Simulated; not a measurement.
# MoS2: P on a S site, part 2 of 3

Aim: put P on a S site into a supercell of MoS2 (P6_3/mmc host), relax it, and see where its spin, its levels and any extra charge sit.

DFT PBE, scalar-relativistic, plane waves, PAW. The steps go on from the part before.

**4. The neutral defect**

The input, input.yaml:

```yaml
crystal:
  lattice:
    - [9.507, 0.0, 0.0]
    - [-4.7535, 8.233304, 0.0]
    - [0.0, 0.0, 12.324]
  atoms:
    - { symbol: Mo, position: [0.1111160363, 0.2221666657, 0.2506026012] }
    - { symbol: Mo, position: [0.1111823029, 0.5554229254, 0.2508379791] }
    - { symbol: Mo, position: [0.1111846369, 0.8889750786, 0.2508326658] }
    - { symbol: Mo, position: [0.4443013056, 0.2220906055, 0.2508321745] }
    - { symbol: Mo, position: [0.4443014094, 0.5554241324, 0.250834074] }
    - { symbol: Mo, position: [0.4444458332, 0.8888299292, 0.2507726414] }
    - { symbol: Mo, position: [0.7778503547, 0.2220884065, 0.2508476846] }
    - { symbol: Mo, position: [0.7777768884, 0.5554937919, 0.2507552268] }
    - { symbol: Mo, position: [0.7778521236, 0.8889760161, 0.2508444104] }
    - { symbol: Mo, position: [0.2220228931, 0.1111950551, 0.7487454639], spin: 0.2 }
    - { symbol: Mo, position: [0.2220084744, 0.4440502011, 0.7487444834], spin: 0.2 }
    - { symbol: Mo, position: [0.2216916647, 0.7774542902, 0.7490400235] }
    - { symbol: Mo, position: [0.5557531688, 0.1115255384, 0.7490435495] }
    - { symbol: Mo, position: [0.5562450432, 0.4447256091, 0.748197136] }
    - { symbol: Mo, position: [0.5557614241, 0.7774562062, 0.7490347783] }
    - { symbol: Mo, position: [0.8891596106, 0.1111743035, 0.7487680528], spin: 0.2 }
    - { symbol: Mo, position: [0.8884809496, 0.4447399072, 0.748216988] }
    - { symbol: Mo, position: [0.8884669533, 0.7769511105, 0.7482180686] }
    - { symbol: P, position: [0.1110159071, 0.2220986328, 0.6190150657], spin: 0.2 }
    - { symbol: S, position: [0.1110275005, 0.5550223729, 0.622386258] }
    - { symbol: S, position: [0.1110358595, 0.8892515573, 0.6223942779] }
    - { symbol: S, position: [0.4439547961, 0.2221679242, 0.6223831222] }
    - { symbol: S, position: [0.4439676044, 0.5550283004, 0.6223898328] }
    - { symbol: S, position: [0.4444047295, 0.8888115181, 0.6230695738] }
    - { symbol: S, position: [0.7782142208, 0.2221880125, 0.6224064762] }
    - { symbol: S, position: [0.7777472024, 0.5554729119, 0.6218472616] }
    - { symbol: S, position: [0.7782050628, 0.8892454548, 0.6223886255] }
    - { symbol: S, position: [0.2223003865, 0.1109762185, 0.124048186] }
    - { symbol: S, position: [0.222297597, 0.4445414793, 0.1240527439] }
    - { symbol: S, position: [0.2221797329, 0.7776929277, 0.1241890977] }
    - { symbol: S, position: [0.5555827135, 0.1110956523, 0.12418831] }
    - { symbol: S, position: [0.5554790276, 0.4443459711, 0.124185082] }
    - { symbol: S, position: [0.5555818112, 0.7776986858, 0.1241871684] }
    - { symbol: S, position: [0.8887324811, 0.1109752212, 0.1240574043] }
    - { symbol: S, position: [0.8889238206, 0.4443376964, 0.1241950022] }
    - { symbol: S, position: [0.8889229349, 0.7777946157, 0.1241930865] }
    - { symbol: S, position: [0.1110776608, 0.2221523748, 0.8749472625] }
    - { symbol: S, position: [0.1097650903, 0.555158557, 0.8750291925] }
    - { symbol: S, position: [0.1097515706, 0.8878138606, 0.8750240855] }
    - { symbol: S, position: [0.4453905703, 0.2234536637, 0.875028737] }
    - { symbol: S, position: [0.4453753196, 0.5551374052, 0.8750179565] }
    - { symbol: S, position: [0.4443989532, 0.8888054147, 0.8751082807] }
    - { symbol: S, position: [0.7780493085, 0.2234417562, 0.8750304272] }
    - { symbol: S, position: [0.7777212373, 0.5554685346, 0.8748832129] }
    - { symbol: S, position: [0.7780459087, 0.8878017563, 0.8750403167] }
    - { symbol: S, position: [0.2218625917, 0.1114205224, 0.3774732721] }
    - { symbol: S, position: [0.2218611056, 0.4436573244, 0.3774784861] }
    - { symbol: S, position: [0.222282601, 0.7777495834, 0.3772669177] }
    - { symbol: S, position: [0.55551843, 0.110990155, 0.3772695473] }
    - { symbol: S, position: [0.5555233773, 0.4443665705, 0.3772177855] }
    - { symbol: S, position: [0.5555233076, 0.7777459196, 0.3772668487] }
    - { symbol: S, position: [0.8896357012, 0.1114230852, 0.3774906228] }
    - { symbol: S, position: [0.8889045689, 0.4443721313, 0.3772281004] }
    - { symbol: S, position: [0.8889063605, 0.777745669, 0.3772233302] }
magnetization:
  spin_polarized: true
basis:
  ecutwfc: 420
  fft_grid_basis: typed
kpoints:
  mp_grid: { grid: [3, 3, 1] }
hamiltonian:
  xc: pbe
  pseudopotentials: { kind: paw }
scf:
  occupations: { method: gaussian, width: 0.05 }
output:
  forces: true
  stress: false
  eigenvalues: true
  bader: true
  write_density: true
  volumetric_format: npy
  populations: true
```

Started as:

```console
dft run input.yaml --threads 8 --pin off --max-ram 16384MiB --backend cpu --events-out ev --progress --plain --runs-dir out
```

What it wrote:

```text
Warning: RAYON_NUM_THREADS=8 ignored (pool sized by the plan → 8); use --threads N
Engine: dft, x86_64-unknown-linux-gnu
Pseudopotentials: kind: paw
Pseudopotential: Mo, paw, valence charge 14, recommended cutoff 420 eV (normal), Mo.paw
Pseudopotential: P, paw, valence charge 5, recommended cutoff 420 eV (normal), P.paw
Pseudopotential: S, paw, valence charge 6, recommended cutoff 420 eV (normal), S.paw
Functional definition: PBE
  parameter kappa = 0.804
  parameter beta = 0.06672455060314922
  exchange = pbe_x(kappa = kappa, mu = beta*pi^2/3)
  correlation = pbe_c(beta = beta)
Crystal: 54 atoms, lattice volume = 964.649 Å³
Basis set: ecut = 420 eV, 18809 PW (Γ), exchange–correlation on 128×128×180 points (8 copies of the dense FFT grid, shifted against one another)
Bands: 288, of which v1, the nominal top of the filled ones, is band 234 counted from 1 (233 counted from 0)
Symmetry: 1 space group operations
Space group: P1 (ITA 1), of the structure as read, at distance tolerance 9.9e-5 Å
Magnetic group: BNS 1.1 (UNI 1), of the structure as read, at distance tolerance 9.9e-5 Å
k-points: 5 of 9 (time reversal used)
Non-local potential: Mo, projectors of the file, l = 0: 3, l = 1: 2, l = 2: 2, l = 3: 1
Non-local potential: P, projectors of the file, l = 0: 2, l = 1: 2, l = 2: 2
Non-local potential: S, projectors of the file, l = 0: 2, l = 1: 2, l = 2: 2
PAW form: soft (Blöchl's): semilocal exchange-correlation on the pseudo side does not see the compensation charge
PAW one-centre angular grid: Mo, 590 points (default); XC on 64 Gauss nodes
PAW one-centre angular grid: P, 110 points (default); XC on 64 Gauss nodes
PAW one-centre angular grid: S, 110 points (default); XC on 64 Gauss nodes
Starting moments: Σ|m| = 0.8 μB on 4 of 54 sites
Initial wavefunctions: pseudopotential atomic-orbital guess
Functional: x = pbe(κ = 0.804, μ = 0.2195149727645171), c = pbe(β = 0.06672455060314922)
SCF iter   1: F=—  HF=-121606.188073 eV  |F-HF|=—  |Δ(HF+E_count)|=         —  Δρ=4.39e-2 (↑4.39e-2 ↓4.35e-2)  dr2=1.14e2  dr2_m=2.31e-2  M=0.106 μB ∫|m|=0.203 μB  β_m=0.30  ethr=3.10e-3  ⟨swp⟩=6.3  Hψ=11463  notcnv=0
Mixer restart at iter 1: flushing history
preconditioner: auto → Resta (q_TF=auto, 2.418 Å⁻¹)  ε∞=7.3  [insulator: Δε(μ)=0.237 eV  Ē_g=8.538 eV  σ=0.050 eV  W_gap=0.50  n_scr=224 (ndim 8)  ℏωp=21.5 eV  f_vac=0.001  D(μ)=14.41/eV (n_scr^D=72)  ε∞_Penn≈7.3]
spin=Collinear: Resta preconditioning applied to the charge; magnetization (m = ρ↑ − ρ↓) channel mixes plain (no charge-response kernel on spin).
SCF iter   2: F=—  HF=-121586.398916 eV  |F-HF|=—  |Δ(HF+E_count)|=    1.98e1  Δρ=2.12e-2 (↑2.12e-2 ↓2.08e-2)  dr2=1.90e1  dr2_m=1.18e-2  M=0.128 μB ∫|m|=0.191 μB  β_m=0.39  ethr=3.10e-3  ⟨swp⟩=3.0  Hψ=5499  notcnv=0  defer=478
[... 1 line left out ...]
spin=Collinear: Kerker preconditioning applied to the charge; magnetization (m = ρ↑ − ρ↓) channel mixes plain (no charge-response kernel on spin).
[... 15 lines left out ...]
SCF iter  18: F=—  HF=-121581.706325 eV  |F-HF|=—  |Δ(HF+E_count)|=   2.53e-7  Δρ=2.07e-6 (↑2.07e-6 ↓2.07e-6)  dr2=5.64e-7  dr2_m=2.57e-12  M=-0.000 μB ∫|m|=0.000 μB  β_m=0.67  ethr=6.12e-10  ⟨swp⟩=2.0  Hψ=3846  notcnv=0  defer=472
SCF iter  19: F=—  HF=-121581.706325 eV  |F-HF|=—  |Δ(HF+E_count)|=   4.25e-9  Δρ=9.69e-7 (↑9.65e-7 ↓9.69e-7)  dr2=2.47e-7  dr2_m=4.72e-13  M=-0.000 μB ∫|m|=0.000 μB  β_m=0.70  ethr=1.21e-10  ⟨swp⟩=2.0  Hψ=3540  notcnv=0  defer=472
SCF iter  20: F=-121581.706325 eV  HF=-121581.706325 eV  |F-HF|=7.62e-8  |Δ(HF+E_count)|=   1.08e-8  Δρ=6.02e-7 (↑6.02e-7 ↓5.97e-7)  dr2=9.72e-8  dr2_m=9.95e-13  M=0.000 μB ∫|m|=0.000 μB  ethr=2.14e-11  ⟨swp⟩=9.2  Hψ=13382  notcnv=0
SCF 1 converged in 20 iterations: F = -121581.706325 eV  dr2 = 9.72e-8
[... 83 lines left out ...]
--- Band table (eV; the first three rows and the last of 10) ---
[... 4 lines left out ...]
--- Löwdin populations: 54 sites ---
  site symbol       q [e]    m [muB]
     0     Mo     13.6779    -0.0000
     1     Mo     13.6774    -0.0000
     2     Mo     13.6774    -0.0000
     3     Mo     13.6774    -0.0000
     4     Mo     13.6774    -0.0000
     5     Mo     13.6772    -0.0000
     6     Mo     13.6774    -0.0000
     7     Mo     13.6771    -0.0000
     8     Mo     13.6774    -0.0000
     9     Mo     13.7166    -0.0000
    10     Mo     13.7166    -0.0000
    11     Mo     13.6797     0.0000
    12     Mo     13.6797     0.0000
    13     Mo     13.6760    -0.0000
    14     Mo     13.6797     0.0000
    15     Mo     13.7167    -0.0000
    16     Mo     13.6760    -0.0000
    17     Mo     13.6760    -0.0000
    18      P      5.0694     0.0000
    19      S      6.0627     0.0000
    20      S      6.0627     0.0000
    21      S      6.0627     0.0000
    22      S      6.0627     0.0000
    23      S      6.0674    -0.0000
    24      S      6.0627     0.0000
    25      S      6.0608     0.0000
    26      S      6.0627     0.0000
    27      S      6.0519     0.0000
    28      S      6.0519     0.0000
    29      S      6.0522     0.0000
    30      S      6.0522     0.0000
    31      S      6.0518     0.0000
    32      S      6.0522     0.0000
    33      S      6.0519     0.0000
    34      S      6.0518     0.0000
    35      S      6.0518     0.0000
    36      S      6.0615     0.0000
    37      S      6.0729     0.0000
    38      S      6.0730     0.0000
    39      S      6.0730     0.0000
    40      S      6.0730     0.0000
    41      S      6.0660    -0.0000
    42      S      6.0730     0.0000
    43      S      6.0597     0.0000
    44      S      6.0730     0.0000
    45      S      6.0429     0.0000
    46      S      6.0429     0.0000
    47      S      6.0509     0.0000
    48      S      6.0509     0.0000
    49      S      6.0500     0.0000
    50      S      6.0509     0.0000
    51      S      6.0429     0.0000
    52      S      6.0500     0.0000
    53      S      6.0500     0.0000
  spilling = 0.007684 (of n_electrons = 467.000000)
--- Bader charges: 54 sites ---
  site symbol  charge [e]  shift [e]    m [muB]
     0     Mo      1.2361     0.0020     0.0000
     1     Mo      1.2364     0.0020     0.0000
     2     Mo      1.2364     0.0020     0.0000
     3     Mo      1.2365     0.0020     0.0000
     4     Mo      1.2364     0.0020     0.0000
     5     Mo      1.2378     0.0020     0.0000
     6     Mo      1.2364     0.0020     0.0000
     7     Mo      1.2378     0.0020     0.0000
     8     Mo      1.2364     0.0020     0.0000
     9     Mo      1.1627     0.0021     0.0000
    10     Mo      1.1627     0.0021     0.0000
    11     Mo      1.2360     0.0020     0.0000
    12     Mo      1.2359     0.0020     0.0000
    13     Mo      1.2421     0.0021     0.0000
    14     Mo      1.2360     0.0020     0.0000
    15     Mo      1.1627     0.0021     0.0000
    16     Mo      1.2420     0.0021     0.0000
    17     Mo      1.2420     0.0021     0.0000
    18      P     -0.4223     0.0015     0.0000
    19      S     -0.6287     0.0010     0.0000
    20      S     -0.6287     0.0010     0.0000
    21      S     -0.6287     0.0010     0.0000
    22      S     -0.6287     0.0010     0.0000
    23      S     -0.6272     0.0010     0.0000
    24      S     -0.6287     0.0010     0.0000
    25      S     -0.6224     0.0010     0.0000
    26      S     -0.6287     0.0010     0.0000
    27      S     -0.6096     0.0010     0.0000
    28      S     -0.6096     0.0010     0.0000
    29      S     -0.6097     0.0010     0.0000
    30      S     -0.6097     0.0010     0.0000
    31      S     -0.6093     0.0010     0.0000
    32      S     -0.6097     0.0010     0.0000
    33      S     -0.6095     0.0010     0.0000
    34      S     -0.6093     0.0010     0.0000
    35      S     -0.6093     0.0010     0.0000
    36      S     -0.6317     0.0010     0.0000
    37      S     -0.6281     0.0010     0.0000
    38      S     -0.6281     0.0010     0.0000
    39      S     -0.6281     0.0010     0.0000
    40      S     -0.6281     0.0010     0.0000
    41      S     -0.6251     0.0010     0.0000
    42      S     -0.6281     0.0010     0.0000
    43      S     -0.6180     0.0010     0.0000
    44      S     -0.6281     0.0010     0.0000
    45      S     -0.6069     0.0010     0.0000
    46      S     -0.6069     0.0010     0.0000
    47      S     -0.6099     0.0010     0.0000
    48      S     -0.6099     0.0010     0.0000
    49      S     -0.6095     0.0010     0.0000
    50      S     -0.6100     0.0010     0.0000
    51      S     -0.6069     0.0010     0.0000
    52      S     -0.6095     0.0010     0.0000
    53      S     -0.6095     0.0010     0.0000
  estimated error of the sums over rays = 3.7e-4 e
```

It took 4 min on 8 threads of Intel Xeon Platinum 8375C at 2.90GHz (Ice Lake), shared host; peak memory 9.5 GiB.

Density of the defect cell less that of the perfect one in a lattice plane of the grid's cell (edges 9.51 and 12.32 Å, at 0.222 of the third edge), which holds Mo and P and S.

Ten even steps from ' ' (-0.52 e/Å³) to '@' (0.11 e/Å³):
```
%%######%%%%%%######%%%%%%######%%%%
%%%%@@%%%%%%%%%%@@%%%%%%%%%%@@%%%%%%
%%%%##%%%%%%%%%%##%%%%%%%%%%##%%%%%%
%%%%%%%%%%%%%%%%%%%%%%%%%%%%%%%%%%%%
%%%%%%%%%%%%%%%%%%%%%%%%%%%%%%%%%%%%
%%##++##%%%%%%%%%%%%%%%%%%%%%%%%%%%%
##::::::##%%%%%%%%%%%%%%%%%%%%%%%%%%
##..  ..##%%%%%%##%%%%%%%%%%##%%%%%%
%%%%##%%%%%%%%%%%%%%%%%%%%%%%%%%%%%%
%%%%%%%%%%%%%%%%%%%%%%%%%%%%%%%%%%%%
%%%%%%%%%%%%%%%%%%%%%%%%%%%%%%%%%%%%
%%%%%%%%%%%%%%%%%%%%%%%%%%%%%%%%%%%%
%%%%%%%%%%%%%%%%%%%%%%%%%%%%%%%%%%%%
%%%%@@%%%%%%%%@@@@@@%%%%%%@@@@@@%%%%
%%%%%%%%%%%%%%%%%%%%%%%%%%%%%%%%%%%%
%%##**##%%%%%%##**##%%%%%%##**##%%%%
%%%%%%%%%%%%%%%%%%%%%%%%%%%%%%%%%%%%
%%%%%%%%%%%%%%%%%%%%%%%%%%%%%%%%%%%%
%%%%%%%%%%%%%%%%%%%%%%%%%%%%%%%%%%%%
%%%%%%%%%%%%%%%%%%%%%%%%%%%%%%%%%%%%
```
Columns run along the first of these edges and rows up along the second, over one cell in 18 and 20 even steps from the bottom left corner. Atoms in the plane (fractional): Mo at (0.11, 0.25), Mo at (0.44, 0.25), Mo at (0.78, 0.25), P at (0.11, 0.62), S at (0.44, 0.62), S at (0.78, 0.62), S at (0.11, 0.87), S at (0.45, 0.88), S at (0.78, 0.88).

**5. Energy-resolved densities of the defect cell**

input.yaml: that of step 4 with these lines changed.

```diff
@@ -15,4 +15,4 @@
     - { symbol: Mo, position: [0.7778521236, 0.8889760161, 0.2508444104] }
-    - { symbol: Mo, position: [0.2220228931, 0.1111950551, 0.7487454639], spin: 0.2 }
-    - { symbol: Mo, position: [0.2220084744, 0.4440502011, 0.7487444834], spin: 0.2 }
+    - { symbol: Mo, position: [0.2220228931, 0.1111950551, 0.7487454639] }
+    - { symbol: Mo, position: [0.2220084744, 0.4440502011, 0.7487444834] }
     - { symbol: Mo, position: [0.2216916647, 0.7774542902, 0.7490400235] }
@@ -21,6 +21,6 @@
     - { symbol: Mo, position: [0.5557614241, 0.7774562062, 0.7490347783] }
-    - { symbol: Mo, position: [0.8891596106, 0.1111743035, 0.7487680528], spin: 0.2 }
+    - { symbol: Mo, position: [0.8891596106, 0.1111743035, 0.7487680528] }
     - { symbol: Mo, position: [0.8884809496, 0.4447399072, 0.748216988] }
     - { symbol: Mo, position: [0.8884669533, 0.7769511105, 0.7482180686] }
-    - { symbol: P, position: [0.1110159071, 0.2220986328, 0.6190150657], spin: 0.2 }
+    - { symbol: P, position: [0.1110159071, 0.2220986328, 0.6190150657] }
     - { symbol: S, position: [0.1110275005, 0.5550223729, 0.622386258] }
@@ -72,2 +72,3 @@
   occupations: { method: gaussian, width: 0.05 }
+  n_extra_bands: 20
 output:
@@ -76,5 +77,20 @@
   eigenvalues: true
-  bader: true
-  write_density: true
+  bader: false
+  write_density: false
   volumetric_format: npy
   populations: true
+  band_densities:
+    - { e_range: [-0.25, 0.25] }
+    - { e_range: [-1.2, 0.0] }
+    - { e_range: [0.0, 1.2] }
+  dos:
+    e_range: [-30, 8]
+    de: 0.02
+    method: { smearing: { sigma: 0.03, scheme: gaussian } }
+    projected: { site_lists: { Mo: [Mo], P: [P], S: [S] } }
+checkpoint:
+  read: start.run
+  write: ck
+  compress: false
+  write_wavefunctions: false
+  write_every: 100000
```

Started as:

```console
dft run input.yaml --threads 8 --pin off --max-ram 16384MiB --backend cpu --events-out ev --progress --plain --runs-dir out
```

What it wrote, shortened:

```text
Warning: checkpoint.read: spin seed differs: saved f64abe181d30…, current fabeab18c3a5…; the loaded state replaces the seed-built initial guess (but the starting_ns of a DFT+U solve that opens without the state's occupation matrices), so the run may converge into the producing seed's [...]
Warning: RAYON_NUM_THREADS=8 ignored (pool sized by the plan → 8); use --threads N
scf.n_extra_bands = 20 over 234 filled bands (N_el = 467.0): the run solves 254 bands
[...]
Pseudopotentials: kind: paw
Pseudopotential: Mo, paw, valence charge 14, recommended cutoff 420 eV (normal), Mo.paw
[...]
    46      S      6.0429     0.0000
    47      S      6.0509     0.0000
    48      S      6.0509     0.0000
    49      S      6.0500     0.0000
    50      S      6.0509     0.0000
    51      S      6.0429     0.0000
    52      S      6.0500     0.0000
    53      S      6.0500     0.0000
  spilling = 0.007684 (of n_electrons = 467.000000)
--- Band densities, each state counted as filled ---
  window                                       electrons  max residual (eV)  cut levels
  e_range: [-0.25, 0.25]             1.111111 + 1.111111             2.9e-6           0
  e_range: [-1.2, 0]               15.000000 + 15.000000             3.7e-6           0
  e_range: [0, 1.2]                  1.000000 + 1.000000             2.2e-6           0
```

Wall time 7.1 min (8 threads of Intel Xeon Platinum 8375C at 2.90GHz (Ice Lake), shared host); peak memory 9.8 GiB.

A state near the Fermi level.

- The state is partly localised: about 45 % lies on the atoms within 3.2 Å of the site, which are 20 % of all atoms; the largest shares are on the P atom at the site (15 %) and three Mo atoms 2.4 Å from the site (15 % together).
- Its character is Mo 4d (55 %), S 3p (25 %) and P 3p (15 %).
- The perfect supercell's gap is 1.0 eV at this level.

(Continued in part 3 of 3.)
